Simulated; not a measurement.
# CH₄F₂GeO: one molecule under many settings

How do the results and run time of CH₄F₂GeO respond when the settings are drawn wide?

Computed with an electronic-structure code, Gaussian basis. Level: the settings change from run to run.

### Step 1. The relaxed structure

The geometry comes from an earlier relaxation with PBE0-D4 in a triple-zeta def2 set; it is a stationary point, not always the lowest conformer.

SMILES `FC(F)[O][GeH3]`, 9 atoms, charge 0, spin multiplicity 1.

Atoms are counted from 1 here; the program's logs count them from 0.

Bond lengths: F1–C2 1.362 Å, C2–F3 1.366 Å, C2–O4 1.331 Å, C2–H6 1.093 Å, O4–Ge5 1.817 Å, Ge5–H7 1.529 Å, Ge5–H8 1.531 Å, Ge5–H9 1.531 Å. Angles: F1–C2–F3 105.3°, F1–C2–O4 111.7°, F1–C2–H6 108.4°, F3–C2–O4 111.5°, F3–C2–H6 108.5°, O4–C2–H6 111.2°, C2–O4–Ge5 121.2°, O4–Ge5–H7 101.8°, O4–Ge5–H8 107.6°, O4–Ge5–H9 109.1°, H7–Ge5–H8 112.3°, H7–Ge5–H9 112.9°, H8–Ge5–H9 112.4°.

Geometry (Å):

```xyz
9
CH4F2GeO
F     1.4229   -1.1100    0.9238
C     1.3538   -0.2479   -0.1278
F     1.5057    0.9958    0.4165
O     0.1985   -0.3577   -0.7798
Ge   -1.3624    0.1907   -0.0274
H     2.2016   -0.4427   -0.7894
H    -2.3941   -0.5762   -0.8549
H    -1.4657    1.7052   -0.2294
H    -1.3719   -0.2035    1.4515
```

### Step 2. revPBE/def2-mTZVP

Set apart from the defaults: D3(BJ) with three-body dispersion.

The input, in.yaml:

```yaml
crystal:
  periodic: [false, false, false]
  atoms:
    - {symbol: F, position_ang: [1.422861, -1.110017, 0.923827]}
    - {symbol: C, position_ang: [1.353765, -0.247920, -0.127787]}
    - {symbol: F, position_ang: [1.505683, 0.995849, 0.416484]}
    - {symbol: O, position_ang: [0.198520, -0.357732, -0.779781]}
    - {symbol: Ge, position_ang: [-1.362382, 0.190655, -0.027399]}
    - {symbol: H, position_ang: [2.201608, -0.442725, -0.789419]}
    - {symbol: H, position_ang: [-2.394118, -0.576165, -0.854873]}
    - {symbol: H, position_ang: [-1.465666, 1.705193, -0.229427]}
    - {symbol: H, position_ang: [-1.371871, -0.203536, 1.451475]}
basis:
  gaussian: {orbitals: def2-mTZVP}
hamiltonian: {xc: {name: revPBE}, dispersion: d3bjatm}
output: {forces: true}
```

On the command line:

```sh
$ dft run in.yaml --threads 4 --pin off --events-out ev --progress --plain --max-ram 10444MiB
```

What it wrote (excerpt; [...] marks lines left out):

```text
Functional definition: revPBE
  name "revPBE"
  cite "Zhang & Yang, Phys. Rev. Lett. 80, 890 (1998) doi:10.1103/PhysRevLett.80.890"
  cite "Perdew, Burke & Ernzerhof, Phys. Rev. Lett. 77, 3865 (1996) doi:10.1103/PhysRevLett.77.3865"
[...]
1141 factors; their error is unknown
[...]
mean field -65097.67722674 eV, -2392.2955132923 hartree, gradient 4.6e-5 eV, S^2 0.000000; 0 other end points of the search recorded, 0 dependent functions left out
[...]
reference -65097.67727304 eV, -2392.2955149936 hartree; 34, 34 occupied and 95, 95 virtual orbitals, 1141 factors
Total energy: -65098.04710482 eV, -2392.3091060609 hartree
Atom 0 at     1.422861    -1.110017     0.923827 Å, force     0.166511    -0.922771     1.007731 eV/Å
Atom 1 at     1.353765    -0.247920    -0.127787 Å, force     0.326165    -0.145899    -0.594625 eV/Å
Atom 2 at     1.505683     0.995849     0.416484 Å, force     0.263335     1.255427     0.480953 eV/Å
Atom 3 at     0.198520    -0.357732    -0.779781 Å, force    -0.310440    -0.353455    -0.979330 eV/Å
Atom 4 at    -1.362382     0.190655    -0.027399 Å, force    -0.436093     0.156282     0.218708 eV/Å
Atom 5 at     2.201608    -0.442725    -0.789419 Å, force     0.221226    -0.060639    -0.215088 eV/Å
Atom 6 at    -2.394118    -0.576165    -0.854873 Å, force    -0.165448    -0.119106    -0.129557 eV/Å
Atom 7 at    -1.465666     1.705193    -0.229427 Å, force    -0.037033     0.245619    -0.028023 eV/Å
Atom 8 at    -1.371871    -0.203536     1.451475 Å, force    -0.028223    -0.055457     0.239231 eV/Å
Dipole moment:    -0.303286     0.050767    -0.123988 e Å
```

It took 1.1 s on 4 threads of Arm Neoverse V2, shared host.

Largest force 1.377 eV/Å, dipole 1.59 D.

### Step 3. wB97X/def2-mTZVPP

This run has high accuracy.

Edit in.yaml of step 2 so:

```diff
@@ -13,4 +13,4 @@
 basis:
-  gaussian: {orbitals: def2-mTZVP}
-hamiltonian: {xc: {name: revPBE}, dispersion: d3bjatm}
-output: {forces: true}
+  gaussian: {orbitals: def2-mTZVPP}
+hamiltonian: {xc: {name: wB97X}}
+accuracy: high
```

Launched as before.

What it wrote (excerpt; [...] marks lines left out):

```text
Functional definition: wB97X
  name "wB97X"
  cite "Chai & Head-Gordon, J. Chem. Phys. 128, 084106 (2008) doi:10.1063/1.2834918"
  cite "Becke, J. Chem. Phys. 107, 8554 (1997) doi:10.1063/1.475007"
[...]
  # The coefficients of nought are those of the uniform gas.
[...]
      + exact_x_lr(omega)
[...]
      + integral(e_c_pw_opposite_spin*poly(b97_u_opposite, 1, cos1, cos2, cos3, cos4))
3014 factors; integrals over basis functions are off by at most 7.9e-9 eV
425 factors; integrals over basis functions are off by at most 1.8e-9 eV
[...]
mean field -65104.46635764 eV, -2392.5450092511 hartree, gradient 9.6e-8 eV, S^2 0.000000; 0 other end points of the search recorded, 0 dependent functions left out
reference -65104.46635489 eV, -2392.5450091498 hartree; 34, 34 occupied and 113, 113 virtual orbitals, 3014 factors
Total energy: -65104.46635489 eV, -2392.5450091498 hartree
```

Run time: 14 s. Hardware: 4 threads of Arm Neoverse V2, shared host; peak memory 1 GiB.

### Step 4. revPBE/cc-pVTZ-DK

Set apart from the defaults: high accuracy.

Edit in.yaml of step 3 so:

```diff
@@ -13,4 +13,4 @@
 basis:
-  gaussian: {orbitals: def2-mTZVPP}
-hamiltonian: {xc: {name: wB97X}}
+  gaussian: {orbitals: cc-pVTZ-DK}
+hamiltonian: {xc: {name: revPBE}}
 accuracy: high
```

Same command.

What it wrote:

```text
Functional definition: revPBE
  name "revPBE"
  cite "Zhang & Yang, Phys. Rev. Lett. 80, 890 (1998) doi:10.1103/PhysRevLett.80.890"
  cite "Perdew, Burke & Ernzerhof, Phys. Rev. Lett. 77, 3865 (1996) doi:10.1103/PhysRevLett.77.3865"
  parameter kappa = 1.245
  parameter beta = 0.06672455060314922
  exchange = pbe_x(kappa = kappa, mu = beta*pi^2/3)
  correlation = pbe_c(beta = beta)
3840 factors; integrals over basis functions are off by at most 4.4e-9 eV
mean field evaluation 1: about -65693.5102 eV, gradient 6.0e1 eV
mean field evaluation 2: about -65673.5557 eV, gradient 1.2e2 eV
mean field evaluation 4: about -65698.6493 eV, gradient 9.6e0 eV
mean field evaluation 8: about -65698.7561 eV, gradient 8.3e-1 eV
mean field evaluation 16: about -65698.7573 eV, gradient 6.0e-5 eV
mean field -65698.75726086 eV, -2414.3847971197 hartree, gradient 5.9e-8 eV, S^2 0.000000; 0 other end points of the search recorded, 0 dependent functions left out
reference -65698.75726565 eV, -2414.3847972955 hartree; 34, 34 occupied and 185, 185 virtual orbitals, 3840 factors
Total energy: -65698.75726565 eV, -2414.3847972955 hartree
Relativity: scalar
```

It took 9.5 s on 4 threads of Arm Neoverse V2, shared host; peak memory 1.2 GiB.

### Step 5. B3LYP5/cc-pVDZ

Set apart from the defaults: unrestricted orbitals.

Edit in.yaml of step 4 so:

```diff
@@ -13,4 +13,5 @@
 basis:
-  gaussian: {orbitals: cc-pVTZ-DK}
-hamiltonian: {xc: {name: revPBE}}
-accuracy: high
+  gaussian: {orbitals: cc-pVDZ}
+magnetization: {spin_polarized: true, initial_magnetization: 0}
+hamiltonian: {xc: {name: B3LYP5}}
+output: {forces: true}
```

Same command.

What it wrote (excerpt; [...] marks lines left out):

```text
Functional definition: B3LYP5
  name "B3LYP5"
  cite "Stephens, Devlin, Chabalowski & Frisch, J. Phys. Chem. 98, 11623 (1994) doi:10.1021/j100096a001"
  cite "Becke, Phys. Rev. A 38, 3098 (1988) doi:10.1103/PhysRevA.38.3098"
  cite "Lee, Yang & Parr, Phys. Rev. B 37, 785 (1988) doi:10.1103/PhysRevB.37.785"
  cite "Vosko, Wilk & Nusair, Can. J. Phys. 58, 1200 (1980) doi:10.1139/p80-159"
[...]
1014 factors; integrals over basis functions are off by at most 9.5e-4 eV
[...]
mean field -65095.11165043 eV, -2392.2012301019 hartree, gradient 2.0e-5 eV, S^2 0.000000; 0 other end points of the search recorded, 0 dependent functions left out
[...]
reference -65095.11187512 eV, -2392.2012383592 hartree; 34, 34 occupied and 69, 69 virtual orbitals, 1014 factors
Total energy: -65095.11187512 eV, -2392.2012383592 hartree
Atom 0 at     1.422861    -1.110017     0.923827 Å, force     0.011250    -0.361772     0.392359 eV/Å
Atom 1 at     1.353765    -0.247920    -0.127787 Å, force     0.306821    -0.078696    -0.010158 eV/Å
Atom 2 at     1.505683     0.995849     0.416484 Å, force     0.029659     0.531834     0.198735 eV/Å
Atom 3 at     0.198520    -0.357732    -0.779781 Å, force     0.000305    -0.261980    -0.626297 eV/Å
Atom 4 at    -1.362382     0.190655    -0.027399 Å, force    -0.398596     0.173937     0.215178 eV/Å
Atom 5 at     2.201608    -0.442725    -0.789419 Å, force     0.237493    -0.058437    -0.242848 eV/Å
Atom 6 at    -2.394118    -0.576165    -0.854873 Å, force    -0.100162    -0.061211    -0.060409 eV/Å
Atom 7 at    -1.465666     1.705193    -0.229427 Å, force    -0.052132     0.140935    -0.009360 eV/Å
Atom 8 at    -1.371871    -0.203536     1.451475 Å, force    -0.034638    -0.024610     0.142801 eV/Å
Dipole moment:    -0.290286     0.054868    -0.107768 e Å
```

Wall time 2.4 s (4 threads of Arm Neoverse V2, shared host); peak memory 0.33 GiB.

Largest force 0.679 eV/Å, dipole 1.51 D, ⟨S²⟩ 0.000.

### Step 6. B2GP-PLYP/aug-cc-pVDZ

This run has density fitting with def2-universal-jkfit.

Edit in.yaml of step 5 so:

```diff
@@ -13,5 +13,4 @@
 basis:
-  gaussian: {orbitals: cc-pVDZ}
-magnetization: {spin_polarized: true, initial_magnetization: 0}
-hamiltonian: {xc: {name: B3LYP5}}
+  gaussian: {orbitals: aug-cc-pVDZ, fitting: {mean_field: def2-universal-jkfit}}
+hamiltonian: {xc: {name: B2GP-PLYP}}
 output: {forces: true}
```

The command is unchanged.

What it wrote (excerpt; [...] marks lines left out):

```text
Functional definition: B2GP-PLYP
  name "B2GP-PLYP"
  cite "Karton, Tarnopolsky, Lamère, Schatz & Martin, J. Phys. Chem. A 112, 12868 (2008) doi:10.1021/jp801805p"
  cite "Becke, Phys. Rev. A 38, 3098 (1988) doi:10.1103/PhysRevA.38.3098"
  cite "Lee, Yang & Parr, Phys. Rev. B 37, 785 (1988) doi:10.1103/PhysRevB.37.785"
[...]
644 factors; integrals over basis functions are off by at most 3.5e-1 eV
[...]
mean field -65068.80671619 eV, -2391.2345415989 hartree, gradient 4.4e-6 eV, S^2 0.000000; 0 other end points of the search recorded, 0 dependent functions left out
13 core orbitals not correlated: weight in the atoms' cores, before any rotation towards them, 1.000 or more for the frozen orbitals, at most 0.000 for the correlated occupied ones
reference -65068.80685590 eV, -2391.2345467330 hartree; 21, 21 occupied and 130, 130 virtual orbitals, 644 factors
second order -27.32188220 eV of doubles, -0.00000000 eV of singles
[...]
Total energy: -65078.64273349 eV, -2391.5960085675 hartree
Atom 0 at     1.422861    -1.110017     0.923827 Å, force     0.044679    -0.420196     0.547826 eV/Å
Atom 1 at     1.353765    -0.247920    -0.127787 Å, force     0.306183    -0.154956    -0.569987 eV/Å
Atom 2 at     1.505683     0.995849     0.416484 Å, force     0.075069     0.620058     0.297706 eV/Å
Atom 3 at     0.198520    -0.357732    -0.779781 Å, force    -0.041394    -0.202749    -0.471980 eV/Å
Atom 4 at    -1.362382     0.190655    -0.027399 Å, force    -0.493104     0.175531     0.220469 eV/Å
Atom 5 at     2.201608    -0.442725    -0.789419 Å, force     0.060624    -0.006540    -0.014147 eV/Å
Atom 6 at    -2.394118    -0.576165    -0.854873 Å, force     0.036752     0.026513     0.031372 eV/Å
Atom 7 at    -1.465666     1.705193    -0.229427 Å, force     0.002755    -0.049672     0.009080 eV/Å
Atom 8 at    -1.371871    -0.203536     1.451475 Å, force     0.008436     0.012012    -0.050340 eV/Å
Dipole moment:    -0.308460     0.053538    -0.138043 e Å
```

Run time: 7 s. Hardware: 4 threads of Arm Neoverse V2, shared host; peak memory 0.49 GiB.

Largest force 0.692 eV/Å, dipole 1.64 D.

### Step 7. PBE0/cc-pVTZ

Set apart from the defaults: atoms shaken by 0.08 Å, high accuracy.

The input, in.yaml:

```yaml
crystal:
  periodic: [false, false, false]
  atoms:
    - {symbol: F, position_ang: [1.501701, -1.144030, 0.951959]}
    - {symbol: C, position_ang: [1.382802, -0.200479, -0.060688]}
    - {symbol: F, position_ang: [1.597785, 1.049261, 0.340261]}
    - {symbol: O, position_ang: [0.165678, -0.490007, -0.685472]}
    - {symbol: Ge, position_ang: [-1.387967, 0.214160, -0.055623]}
    - {symbol: H, position_ang: [2.180821, -0.394907, -0.901494]}
    - {symbol: H, position_ang: [-2.379801, -0.597710, -0.830711]}
    - {symbol: H, position_ang: [-1.402393, 1.674797, -0.099074]}
    - {symbol: H, position_ang: [-1.416368, -0.115849, 1.515383]}
basis:
  gaussian: {orbitals: cc-pVTZ}
hamiltonian: {xc: {name: PBE0}}
accuracy: high
output: {forces: true}
```

The command is unchanged.

What it wrote (excerpt; [...] marks lines left out):

```text
Functional definition: PBE0
  name "PBE0"
  cite "Adamo & Barone, J. Chem. Phys. 110, 6158 (1999) doi:10.1063/1.478522"
  cite "Perdew, Burke & Ernzerhof, Phys. Rev. Lett. 77, 3865 (1996) doi:10.1103/PhysRevLett.77.3865"
  parent pbe
[...]
3866 factors; integrals over basis functions are off by at most 4.6e-9 eV
[...]
mean field -65089.70303691 eV, -2392.0024672210 hartree, gradient 9.7e-8 eV, S^2 0.000000; 0 other end points of the search recorded, 0 dependent functions left out
[...]
reference -65089.70303977 eV, -2392.0024673261 hartree; 34, 34 occupied and 185, 185 virtual orbitals, 3866 factors
Total energy: -65089.70303977 eV, -2392.0024673261 hartree
Atom 0 at     1.501701    -1.144030     0.951959 Å, force     0.414473     1.785843    -0.387009 eV/Å
Atom 1 at     1.382802    -0.200479    -0.060688 Å, force     0.403400    -3.151037    -3.448628 eV/Å
Atom 2 at     1.597785     1.049261     0.340261 Å, force    -0.783772    -0.078220     0.908970 eV/Å
Atom 3 at     0.165678    -0.490007    -0.685472 Å, force     0.992422     1.663758     0.928791 eV/Å
Atom 4 at    -1.387967     0.214160    -0.055623 Å, force     0.721758    -1.647810     1.895184 eV/Å
Atom 5 at     2.180821    -0.394907    -0.901494 Å, force    -1.155388     0.033456     1.897442 eV/Å
Atom 6 at    -2.379801    -0.597710    -0.830711 Å, force    -0.422356    -0.040072    -0.320472 eV/Å
Atom 7 at    -1.402393     1.674797    -0.099074 Å, force    -0.056106     1.388515    -0.503275 eV/Å
Atom 8 at    -1.416368    -0.115849     1.515383 Å, force    -0.114431     0.045567    -0.971003 eV/Å
Dipole moment:    -0.286475     0.205291    -0.183705 e Å
```

Run time: 16 s. Hardware: 4 threads of Arm Neoverse V2, shared host; peak memory 1.4 GiB.

Largest force 4.689 eV/Å, dipole 1.91 D.

### Step 8. wB97X-V/x2c-TZVPPall

Set apart from the defaults: high accuracy.

The input, in.yaml:

```yaml
crystal:
  periodic: [false, false, false]
  atoms:
    - {symbol: F, position_ang: [1.422861, -1.110017, 0.923827]}
    - {symbol: C, position_ang: [1.353765, -0.247920, -0.127787]}
    - {symbol: F, position_ang: [1.505683, 0.995849, 0.416484]}
    - {symbol: O, position_ang: [0.198520, -0.357732, -0.779781]}
    - {symbol: Ge, position_ang: [-1.362382, 0.190655, -0.027399]}
    - {symbol: H, position_ang: [2.201608, -0.442725, -0.789419]}
    - {symbol: H, position_ang: [-2.394118, -0.576165, -0.854873]}
    - {symbol: H, position_ang: [-1.465666, 1.705193, -0.229427]}
    - {symbol: H, position_ang: [-1.371871, -0.203536, 1.451475]}
basis:
  gaussian: {orbitals: x2c-TZVPPall}
hamiltonian: {xc: {name: wB97X-V}}
accuracy: high
```

The command is unchanged.

What it wrote (excerpt; [...] marks lines left out):

```text
Functional definition: wB97X-V
  name "wB97X-V"
  cite "Mardirossian & Head-Gordon, Phys. Chem. Chem. Phys. 16, 9904 (2014) doi:10.1039/C3CP54374A"
  cite "Becke, J. Chem. Phys. 107, 8554 (1997) doi:10.1063/1.475007"
  cite "Vydrov & Van Voorhis, J. Chem. Phys. 133, 244103 (2010) doi:10.1063/1.3521275"
[...]
      + integral(e_c_pw_opposite_spin*poly(b97_u_opposite, cos0, cos1)) + vv10(b, c)
3991 factors; integrals over basis functions are off by at most 3.8e-8 eV
447 factors; integrals over basis functions are off by at most 2.4e-9 eV
[...]
mean field -65697.83636209 eV, -2414.3509547140 hartree, gradient 4.7e-8 eV, S^2 0.000000; 0 other end points of the search recorded, 0 dependent functions left out
reference -65697.83636191 eV, -2414.3509547073 hartree; 34, 34 occupied and 194, 194 virtual orbitals, 3991 factors
Total energy: -65697.83636191 eV, -2414.3509547073 hartree
Relativity: scalar
```

Wall time 33 s (4 threads of Arm Neoverse V2, shared host); peak memory 1.9 GiB.

### Step 9. RPA/def2-SVP

Set apart from the defaults: a grid of angular degree 47, high accuracy.

Edit in.yaml of step 8 so:

```diff
@@ -13,4 +13,5 @@
 basis:
-  gaussian: {orbitals: x2c-TZVPPall}
-hamiltonian: {xc: {name: wB97X-V}}
+  gaussian: {orbitals: def2-SVP, final_grid: {core_spheres: 20, valence_spheres: 16, degree: 47}}
+hamiltonian: {xc: {name: PBE}}
+correlation: {method: rpa}
 accuracy: high
```

The command is unchanged.

What it wrote (excerpt; [...] marks lines left out):

```text
Functional definition: PBE
  name "PBE"
  cite "Perdew, Burke & Ernzerhof, Phys. Rev. Lett. 77, 3865 (1996) doi:10.1103/PhysRevLett.77.3865"
  parent pbe
[...]
2397 factors; integrals over basis functions are off by at most 9.6e-9 eV
[...]
mean field -65070.61656786 eV, -2391.3010524208 hartree, gradient 6.4e-8 eV, S^2 0.000000; 0 other end points of the search recorded, 0 dependent functions left out
13 core orbitals not correlated: weight in the atoms' cores, before any rotation towards them, 1.000 or more for the frozen orbitals, at most 0.000 for the correlated occupied ones
reference -65001.17972194 eV, -2388.7492953991 hartree; 21, 21 occupied and 74, 74 virtual orbitals, 2397 factors
Total energy: -65038.68823825 eV, -2390.1277079495 hartree
```

Run time: 4.3 s. Hardware: 4 threads of Arm Neoverse V2, shared host; peak memory 0.48 GiB.

### Step 10. LC-wPBE/cc-pVTZ

This run has coordinates scaled by 0.96, a point charge of 0.50 e beside it.

The input, in.yaml:

```yaml
crystal:
  periodic: [false, false, false]
  atoms:
    - {symbol: F, position_ang: [1.365947, -1.065616, 0.886874]}
    - {symbol: C, position_ang: [1.299614, -0.238003, -0.122676]}
    - {symbol: F, position_ang: [1.445456, 0.956015, 0.399824]}
    - {symbol: O, position_ang: [0.190579, -0.343423, -0.748590]}
    - {symbol: Ge, position_ang: [-1.307887, 0.183028, -0.026303]}
    - {symbol: H, position_ang: [2.113543, -0.425016, -0.757842]}
    - {symbol: H, position_ang: [-2.298354, -0.553119, -0.820678]}
    - {symbol: H, position_ang: [-1.407039, 1.636985, -0.220250]}
    - {symbol: H, position_ang: [-1.316996, -0.195395, 1.393416]}
basis:
  gaussian: {orbitals: cc-pVTZ, point_charges: [{charge: 0.50, position_ang: [4.843, 0.333, -0.613]}]}
hamiltonian: {xc: {name: LC-wPBE}}
```

Same command.

What it wrote (excerpt; [...] marks lines left out):

```text
Functional definition: LC-wPBE
  name "LC-wPBE"
  cite "Vydrov & Scuseria, J. Chem. Phys. 125, 234109 (2006) doi:10.1063/1.2409292"
  cite "Heyd & Scuseria, J. Chem. Phys. 120, 7274 (2004) doi:10.1063/1.1668634"
  cite "Ernzerhof & Perdew, J. Chem. Phys. 109, 3313 (1998) doi:10.1063/1.476928"
  cite "Perdew, Burke & Ernzerhof, Phys. Rev. Lett. 77, 3865 (1996) doi:10.1103/PhysRevLett.77.3865"
  parent pbe
[...]
1220 factors; their error is unknown
349 factors; integrals over basis functions are off by at most 1.9e-5 eV
[...]
mean field -65093.54761500 eV, -2392.1437528601 hartree, gradient 6.3e-5 eV, S^2 0.000000; 0 other end points of the search recorded, 0 dependent functions left out
reference -65093.54761501 eV, -2392.1437528603 hartree; 34, 34 occupied and 185, 185 virtual orbitals, 1220 factors
Total energy: -65093.54761501 eV, -2392.1437528603 hartree
```

It took 2.2 s on 4 threads of Arm Neoverse V2, shared host; peak memory 0.39 GiB.

### Step 11. The runs in one table

| level | charge | multiplicity | geometry | functions | energy (eV) | time |
| --- | --- | --- | --- | --- | --- | --- |
| revPBE/def2-mTZVP | 0 | 1 | relaxed | 129 | -65098.047 | 1.1 s |
| wB97X/def2-mTZVPP | 0 | 1 | relaxed | 147 | -65104.466 | 14 s |
| revPBE/cc-pVTZ-DK | 0 | 1 | relaxed | 219 | -65698.757 | 9.5 s |
| B3LYP5/cc-pVDZ | 0 | 1 | relaxed | 103 | -65095.112 | 2.4 s |
| B2GP-PLYP/aug-cc-pVDZ | 0 | 1 | relaxed | 164 | -65078.643 | 7 s |
| PBE0/cc-pVTZ | 0 | 1 | shaken | 219 | -65089.703 | 16 s |
| wB97X-V/x2c-TZVPPall | 0 | 1 | relaxed | 228 | -65697.836 | 33 s |
| RPA/def2-SVP | 0 | 1 | relaxed | 108 | -65038.688 | 4.3 s |
| LC-wPBE/cc-pVTZ | 0 | 1 | scaled, point charge | 219 | -65093.548 | 2.2 s |

### Step 12. Results

| quantity | value |
| --- | --- |
| runs | 9 |
| quickest | revPBE/def2-mTZVP, 1.1 s |
| slowest | wB97X-V/x2c-TZVPPall, 33 s |
| spread of total energies, same state and geometry | 660.1 eV |
| dipole, same state and geometry | 1.51 to 1.64 D |

Run time spans a factor of 28, from revPBE/def2-mTZVP to wB97X-V/x2c-TZVPPall. The jobs differ in tasks and options as well as level. The totals spread over 660 eV; they can't be compared across methods or bases. Some of these runs are scalar-relativistic and others not, which shifts the totals of all-electron atoms past neon by several eV an atom and more; core potentials, where a basis has them, take the core out of the total altogether. At the PBE0-D4/def2-TZVP geometry and in the same state, the sound runs without point charges leave forces up to 1.38 eV/Å (revPBE/def2-mTZVP), against 4.7 eV/Å where the atoms were moved. At that geometry and state the dipole changes by 9 % between the lowest and highest value.
